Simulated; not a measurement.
# HgSb: a trial structure relaxed, part 3 of 4

Aim: relax a trial structure of HgSb and see where it ends.

DFT PBE, scalar-relativistic, plane waves, PAW.

### Step 4. Full relaxation

The end of the coarse run is the new start.

File input.yaml:

```yaml
crystal:
  lattice:
    - [4.2116070817, 0.0, 0.0]
    - [0.0, 4.2116070817, 0.0]
    - [0.0, 0.0, 30.9126244]
  atoms:
    - { symbol: Hg, position: [0.0, 0.0, 0.2911431874] }
    - { symbol: Hg, position: [0.5, 0.5, 0.2911431874] }
    - { symbol: Sb, position: [0.0, 0.5, 0.2222140047] }
    - { symbol: Sb, position: [0.5, 0.0, 0.3600723702] }
  periodic: [true, true, false]
basis:
  ecutwfc: 420
kpoints:
  mp_grid: { grid: [12, 12, 1] }
hamiltonian:
  xc: pbe
scf:
  occupations: { method: gaussian, width: 0.1 }
output:
  forces: true
  stress: true
  eigenvalues: true
  write_density: true
  write_potential: true
  elf: true
  volumetric_format: npy
relax:
  adjacent_minimum: "off"
  f_tol: 0.01
  max_steps: 80
  cell: { stress_2d_tol: 0.02 }
```

On the command line:

```sh
$ dft run input.yaml --threads 1 --pin off --max-ram 2048MiB --backend cpu --events-out ev --progress --plain --runs-dir out
```

The log of the run:

```text
Warning: crystal.periodic: the lattice vector that does not repeat stood 0.000° off the slab's normal, 30.913 Å along it as the deck builds it. The run solves the slab on a vector along the normal, 32.323 Å long, with every atom where it was (on the deck's vector they left 26.65 Å outside them, and the widest stretch free of ions among them is 2.13 Å). A fractional position that the run reports is one of the run's cell, which starts as this one, and not of the deck's: it goes into a deck with that cell's vectors. The slab on that cell runs as it stands in a deck that lists each atom with its symbol and moment, types crystal.periodic and leaves out crystal.checkpoint, crystal.saddle_side, crystal.structure_sha256, crystal.space_group, crystal.setting, crystal.reduce_to_primitive, crystal.supercell, crystal.defects and each atom's wyckoff. Where those keys changed the vectors of the plane, lay the indices of each lattice_plane and lattice_line anew on these rows. Along the normal they count this vector already. An outside_sphere can name other atoms there (type this run's as sites). In the order of the run's atom list the slab is: crystal.lattice: [[4.2116070817, 0.0, 0.0], [0.0, 4.2116070817, 0.0], [0.0, 0.0, 32.323127746198836]]; position: [0.0, 0.0, 0.27843840080647525]; position: [0.49999999999999994, 0.49999999999999994, 0.27843840080647525]; position: [0.0, 0.49999999999999994, 0.2125171214137452]; position: [0.49999999999999994, 0.0, 0.34435968029484154];
Warning: RAYON_NUM_THREADS=1 ignored (pool sized by the plan → 1); use --threads N
crystal.periodic: the lattice vector that does not repeat stood 0.000° off the slab's normal, 30.913 Å along it as the deck builds it. The run solves the slab on a vector along the normal, 32.323 Å long, with every atom where it was (on the deck's vector they left 26.65 Å outside them, and the widest stretch free of ions among them is 2.13 Å). A fractional position that the run reports is one of the run's cell, which starts as this one, and not of the deck's: it goes into a deck with that cell's vectors. The slab on that cell runs as it stands in a deck that lists each atom with its symbol and moment, types crystal.periodic and leaves out crystal.checkpoint, crystal.saddle_side, crystal.structure_sha256, crystal.space_group, crystal.setting, crystal.reduce_to_primitive, crystal.supercell, crystal.defects and each atom's wyckoff. Where those keys changed the vectors of the plane, lay the indices of each lattice_plane and lattice_line anew on these rows. Along the normal they count this vector already. An outside_sphere can name other atoms there (type this run's as sites). In the order of the run's atom list the slab is: crystal.lattice: [[4.2116070817, 0.0, 0.0], [0.0, 4.2116070817, 0.0], [0.0, 0.0, 32.323127746198836]]; position: [0.0, 0.0, 0.27843840080647525]; position: [0.49999999999999994, 0.49999999999999994, 0.27843840080647525]; position: [0.0, 0.49999999999999994, 0.2125171214137452]; position: [0.49999999999999994, 0.0, 0.34435968029484154];
Engine: dft, x86_64-unknown-linux-gnu
Pseudopotentials: kind: paw
Pseudopotential: Hg, paw, valence charge 20, recommended cutoff 420 eV (normal), Hg.paw
Pseudopotential: Sb, paw, valence charge 15, recommended cutoff 420 eV (normal), Sb.paw
Functional definition: PBE
  parameter kappa = 0.804
  parameter beta = 0.06672455060314922
  exchange = pbe_x(kappa = kappa, mu = beta*pi^2/3)
  correlation = pbe_c(beta = beta)
Crystal: 4 atoms, lattice volume = 573.336 Å³
Basis set: ecut = 420 eV, 11097 PW (Γ), exchange–correlation on 60×60×450 points (8 copies of the dense FFT grid, shifted against one another)
Bands: 42, of which v1, the nominal top of the filled ones, is band 35 counted from 1 (34 counted from 0)
Symmetry: 16 space group operations
Space group: P4/nmm (ITA 129), of the structure as read, at distance tolerance 8.3e-5 Å
k-points: 28 of 144
Non-local potential: Hg, projectors of the file, l = 0: 3, l = 1: 2, l = 2: 2, l = 3: 1
Non-local potential: Sb, projectors of the file, l = 0: 2, l = 1: 2, l = 2: 2, l = 3: 2
PAW form: soft (Blöchl's): semilocal exchange-correlation on the pseudo side does not see the compensation charge
PAW one-centre angular grid: Hg, 590 points (default); XC on 64 Gauss nodes
PAW one-centre angular grid: Sb, 590 points (default); XC on 64 Gauss nodes
Initial density: superposition of atomic densities (neutral atoms: chi_scale 0, normalization atom), corrected by the library's trained network
Initial wavefunctions: pseudopotential atomic-orbital guess
Functional: x = pbe(κ = 0.804, μ = 0.2195149727645171), c = pbe(β = 0.06672455060314922)
SCF iter   1: F=—  HF=-40594.312520 eV  |F-HF|=—  |Δ(HF+E_count)|=         —  Δρ=8.49e-4  dr2=6.24e-3  ethr=1.77e-3  ⟨swp⟩=19.7  Hψ=8472  notcnv=0  defer=4
preconditioner: auto → LDOS  [metal: Δε(μ)=0.101 eV  Ē_g=9.207 eV  σ=0.100 eV  W_gap=0.44  n_scr=70 (ndim 8)  ℏωp=9.0 eV  f_vac=0.753  D(μ)=1.84/eV (n_scr^D=6)  β→1.0]
SCF iter   2: F=—  HF=-40594.319690 eV  |F-HF|=—  |Δ(HF+E_count)|=   7.17e-3  Δρ=4.05e-4  dr2=1.02e-3  ethr=8.91e-6  ⟨swp⟩=4.2  Hψ=3377  notcnv=0  defer=62
SCF iter   3: F=—  HF=-40594.319652 eV  |F-HF|=—  |Δ(HF+E_count)|=   3.82e-5  Δρ=2.39e-4  dr2=5.07e-4  ethr=1.45e-6  ⟨swp⟩=3.0  Hψ=2308  notcnv=0  defer=62
SCF iter   4: F=—  HF=-40594.319548 eV  |F-HF|=—  |Δ(HF+E_count)|=   1.04e-4  Δρ=9.00e-5  dr2=5.11e-5  ethr=7.25e-7  ⟨swp⟩=2.6  Hψ=1884  notcnv=0  defer=62
SCF iter   5: F=—  HF=-40594.319409 eV  |F-HF|=—  |Δ(HF+E_count)|=   1.39e-4  Δρ=2.45e-5  dr2=5.56e-6  ethr=7.30e-8  ⟨swp⟩=2.9  Hψ=2013  notcnv=0  defer=62
SCF iter   6: F=—  HF=-40594.319409 eV  |F-HF|=—  |Δ(HF+E_count)|=   1.62e-7  Δρ=4.24e-6  dr2=1.60e-7  ethr=7.94e-9  ⟨swp⟩=3.1  Hψ=2305  notcnv=0  defer=62
SCF iter   7: F=-40594.319409 eV  HF=-40594.319409 eV  |F-HF|=3.73e-9  |Δ(HF+E_count)|=   5.44e-8  Δρ=1.33e-6  dr2=1.06e-8  ethr=1.43e-10  ⟨swp⟩=34.8  Hψ=13305  notcnv=0
SCF 1 converged in 7 iterations: F = -40594.319409 eV  dr2 = 1.06e-8
relax step   1: F+E_penalty+E_count = -40594.31940890 eV  Δ(F+E_penalty+E_count) = +0.000e0 eV  max|allowed force component| = 2.461e-1 eV/Å  Δτ_max = 0.0000 Å  P = +0.430 N/m  Ω = 573.336 Å³  fix = [c, alpha, beta]  reactions: c +0.000 N/m  (7 SCF iters, dr2 threshold 1.00e-7 eV, accepted)
[... 15 lines left out ...]
relax step   2: F+E_penalty+E_count = -40594.33980491 eV  Δ(F+E_penalty+E_count) = -2.040e-2 eV  max|allowed force component| = 1.217e-1 eV/Å  Δτ_max = 0.0753 Å  P = +0.548 N/m  Ω = 584.442 Å³  energy of the carried Pulay correction = -5.157e-4 eV  fix = [c, alpha, beta]  reactions: c +0.000 N/m  (6 SCF iters, dr2 threshold 4.00e-7 eV, accepted)
[... 13 lines left out ...]
relax step   3: F+E_penalty+E_count = -40594.34415463 eV  Δ(F+E_penalty+E_count) = -4.350e-3 eV  max|allowed force component| = 1.431e-2 eV/Å  Δτ_max = 0.0070 Å  P = +0.132 N/m  Ω = 590.047 Å³  energy of the carried Pulay correction = -7.723e-4 eV  fix = [c, alpha, beta]  reactions: c +0.000 N/m  (6 SCF iters, dr2 threshold 4.00e-7 eV, accepted)
[... 10 lines left out ...]
relax step   4: F+E_penalty+E_count = -40594.34434512 eV  Δ(F+E_penalty+E_count) = -1.905e-4 eV  max|allowed force component| = 1.500e-3 eV/Å  Δτ_max = 0.0019 Å  P = +0.004 N/m  Ω = 592.617 Å³  energy of the carried Pulay correction = -8.890e-4 eV  fix = [c, alpha, beta]  reactions: c +0.000 N/m  (5 SCF iters, dr2 threshold 2.15e-8 eV, accepted)
[... 13 lines left out ...]
relax step   5: F+E_penalty+E_count = -40594.34517805 eV  Δ(F+E_penalty+E_count) = -8.329e-4 eV  max|allowed force component| = 1.351e-3 eV/Å  Δτ_max = 0.0000 Å  P = +0.001 N/m  Ω = 592.617 Å³  fix = [c, alpha, beta]  reactions: c +0.000 N/m  stress off target by 6.09e-4 N/m on what of the cell is left free  SCF on the basis re-selected at this cell (its energy is not comparable with the rows above)  (8 SCF iters)
basis re-selected at this cell: Δ(F+E_penalty+E_count) = -8.329e-4 eV, ΔP = -0.004 N/m vs the last step (what re-selecting the basis moved, of the pressure what is left beyond the Pulay correction that the steps carried, after the strain that the cell walked since its last selection, with what the two solves' SCF thresholds leave and, on support functions, any second-order correction that the steps lacked; it is no measure of the basis error at this ecutwfc). This SCF's stress stands 6.09e-4 N/m from its target on what of the cell is left free (relax.cell.stress_2d_tol is 2.00e-2 N/m) and its largest allowed force component is 1.35e-3 eV/Å (relax.f_tol is 1.00e-2 eV/Å): within both
WARN: The output density's exchange-correlation potential varies sharply where the density is thin. Do not read a vacuum level from v_tot or v_xc, or from such a field of the output density. On a cell that repeats whose density bears no net charge and no dipole along the vacuum's axis use v_es (v_loc + v_h of the components); under efield.dipole_correction with no amplitude use v_es + v_field, which holds any external_charges[].barrier, or the levels of the report's work_function block, which leave it out; under a non-zero efield.amplitude the vacuum is tilted and has no level; on a cell that repeats and bears such a dipole with no correction it is tilted too, and efield.dipole_correction with no amplitude gives each side of its ramp a level where efield: is served; in a cell that repeats whose density bears a net charge (total_charge, or a fill off its count) it is curved and has none; of a slab under crystal.periodic whose density bears no net charge use v_es, which has a level on each side, short of where the two are joined; of another it falls or rises all the way out and has none; of a slab beside external_charges read slab_vacuum_level instead, which it has where they leave it neutral. The grid or the basis barely resolves most such structure, and the values can differ between equally converged runs; as a rule a tighter scf.convergence.dr2_threshold does not remove it. Where the density itself ripples (under the LDA too) a higher basis.ecutwfc lessens it. The files hold the spikes' plane waves up to the density's cutoff. Files: v_tot_of_output_density and the like, and their columns of v_z.tsv (output.write_potential); v_xc_of_output_density and the like, and their columns of v_comp_z.tsv (output.write_potential_components). Measured: with its Gaussian average of σ = 0.25 Å subtracted twice, the exchange-correlation potential is over 0.1 eV at 7 of the grid points where the equally averaged density (valence and model cores) is under 1e-3 e/Å³, and 0.151 eV at the most among them, at an averaged density of 9.7e-4 e/Å³. The input density's (outcome.potential() and, of a run that writes arrays, v_tot and v_xc) is over 0.1 eV, so measured, at 7 points of its own thin density, 0.148 eV at the most. See output.write_potential in the manual, Limitations
SCF converged after 8 iterations
Free energy (F): -40594.345178 eV
Harris-Foulkes:  -40594.345178 eV  (|F-HF|=6.04e-10)
Internal energy: -40594.339603 eV  (E = F + TS)
E sigma→0 (E₀):  -40594.342390 eV
Entropy (-TS):   -0.005575 eV (-1.394 meV/atom)
Fermi energy:    -4.726657 eV
--- Per-component energies (eV) ---
  E_band       = -2320.316803
  E_kinetic    = 1617.364995
  E_local      = -165234.206518  (includes V_loc(G=0)·N_el)
  E_nonlocal   = 865.706823
  E_hartree    = 81505.832379
  E_xc         = -716.250328
  E_vxc        = -715.002831  (∫ρ·V_xc dr)
  E_paw        = -29036.239709  (= ΣΔE_a)
  E_vpaw       = -1865.845860  (= ΣTr[D̂ρ^β])
  E_aug_tail   = 0.001837  (compensation charges beyond the density's cutoff)
  E_ewald      = 70403.450918
  E_smearing   = -0.005575  (= −TS)
  E_closure    = -0.000000  (closes the sum)
  Σ components = -40594.345178   (vs F -40594.345178, Δ=0.00e0)
--- Forces (eV/Å), atoms counted from 1 ---
  atom   1  Hg     0.00000000     0.00000000     0.00000000
  atom   2  Hg    -0.00000000    -0.00000000     0.00000000
  atom   3  Sb    -0.00000000     0.00000000    -0.00135065
  atom   4  Sb     0.00000000    -0.00000000     0.00135065
  max |Σ_I F_I| component: 5.57e-17 eV/Å
--- 2D stress c σ (N/m, compression-positive) ---
        0.000609      -0.000000      -0.000000
       -0.000000       0.000609       0.000000
       -0.000000       0.000000       0.000000
  P = ½ c Tr σ = 0.0006 N/m
--- Band table (eV; the first three rows and the last of 28) ---
  k-point 0: bands = ["-119.6536", "-119.6514", "-68.1146", "-68.1146", "-68.0930", "-68.0863", "-68.0754", "-68.0754", "-33.4491", "-33.4483", "-33.4430", "-33.4428", "-33.4042", "-33.4042", "-33.4040", "-33.4040", "-33.3845", "-33.3843", "-15.0226", "-14.1232", "-12.7270", "-12.4361", "-12.1007", "-12.0728", "-12.0728", "-11.2103", "-11.2103", "-11.1872", "-10.7870", "-10.1777", "-9.1207", "-5.5066", "-5.2589", "-5.2589", "-3.7083", "-3.4520", "-3.4520", "-2.7587", "-0.9768 (-0.9769°)", "-0.1782", "-0.1649", "-0.1468"]
[... 3 lines left out ...]
  ° read free of the cell's end (the report's vacuum.weakly_bound_levels)
--- Relaxed structure (4 steps of the walk, 4 accepted, 1 SCFs on fresh bases) ---
  F+E_penalty+E_count = -40594.34517805 eV   max|allowed force component| = 1.351e-3 eV/Å   (the final SCF, on the basis selected at the relaxed cell)
  cell:  # Å, volume = 592.6171 Å³
    - [4.28183961015738, 1.257088575644592e-33, 7.525140972466114e-114]
    - [1.257088575644592e-33, 4.28183961015738, -6.447870205598249e-114]
    - [5.77537477363619e-113, -4.948593928717952e-113, 32.323127746198836]
  atoms:
    - { symbol: Hg, position: [-1.5008432980975603e-33, 2.3936324916100107e-34, 0.27843840083038424] }
    - { symbol: Hg, position: [0.4999999999999999, 0.4999999999999999, 0.27843840083038424] }
    - { symbol: Sb, position: [1.671612899737797e-33, 0.4999999999999999, 0.21468659231087228] }
    - { symbol: Sb, position: [0.4999999999999999, -1.6362443002349027e-34, 0.34219020934989625] }
```

Run time: 4.6 min. Hardware: 1 thread of Intel Xeon at 2.60GHz (Ice Lake), shared host; peak memory 1 GiB.

Step by step:

| step | energy from step 1 (eV/cell) | largest force component (eV/Å) | area (Å²) |
| --- | --- | --- | --- |
| 1 | 0.0000 | 0.2461 | 17.738 |
| 2 | -0.0204 | 0.1217 | 18.081 |
| 3 | -0.0247 | 0.0143 | 18.255 |
| 4 | -0.0249 | 0.0015 | 18.334 |
| 5 | -0.0258 | 0.0014 | 18.334 |

Step 1 is the start. The plane-wave basis is chosen anew at step 5, where the geometry repeats and the energy can jump. The program itself set the box along c to 32.3 Å, to cut off the images.

|  | before | after |
| --- | --- | --- |
| a (Å) | 4.212 | 4.282 |
| b (Å) | 4.212 | 4.282 |
| γ (°) | 90.0 | 90.0 |
| area (Å²/atom) | 4.43 | 4.58 |
| thickness between outermost nuclei (Å) | 4.26 | 4.12 |
| shortest distance (Å) | 2.978 | 2.972 |
| layer group | p4/nmm (No. 64) | p4/nmm (No. 64) |

Density in a lattice plane of the grid's cell (edges 4.28 and 32.32 Å, at 0.000 of the third edge), which holds Hg and Sb.

Ten even steps from ' ' (0.00 e/Å³) to '@' (15.42 e/Å³):
```
            
            
            
            
            
            
            
            
            
            
            
            
      @@    
::          
            
            
            
            
            
            
```
Columns run along the first of these edges and rows up along the second, over one cell in 6 and 20 even steps from the bottom left corner. Atoms in the plane (fractional): Hg at (1.00, 0.28), Sb at (0.50, 0.34).

ELF in the same plane.

Ten even steps from ' ' (0.00) to '@' (0.77):
```
            
            
            
            
            
            
            
            
            
            
            
  ::%%@@%%::
..**--  --**
**==========
==--..  ..--
..          
            
            
            
            
```
Columns run along the first of these edges and rows up along the second, over one cell in 6 and 20 even steps from the bottom left corner. Atoms in the plane (fractional): Hg at (1.00, 0.28), Sb at (0.50, 0.34).

Both are smooth fields of the valence electrons: close to the nuclei they are not physical.

Maxima of ELF outside the ion cores: 0.82 beside Sb, off the lines to its neighbours, 1.6 Å from Sb.

[end of part 3 of 4]
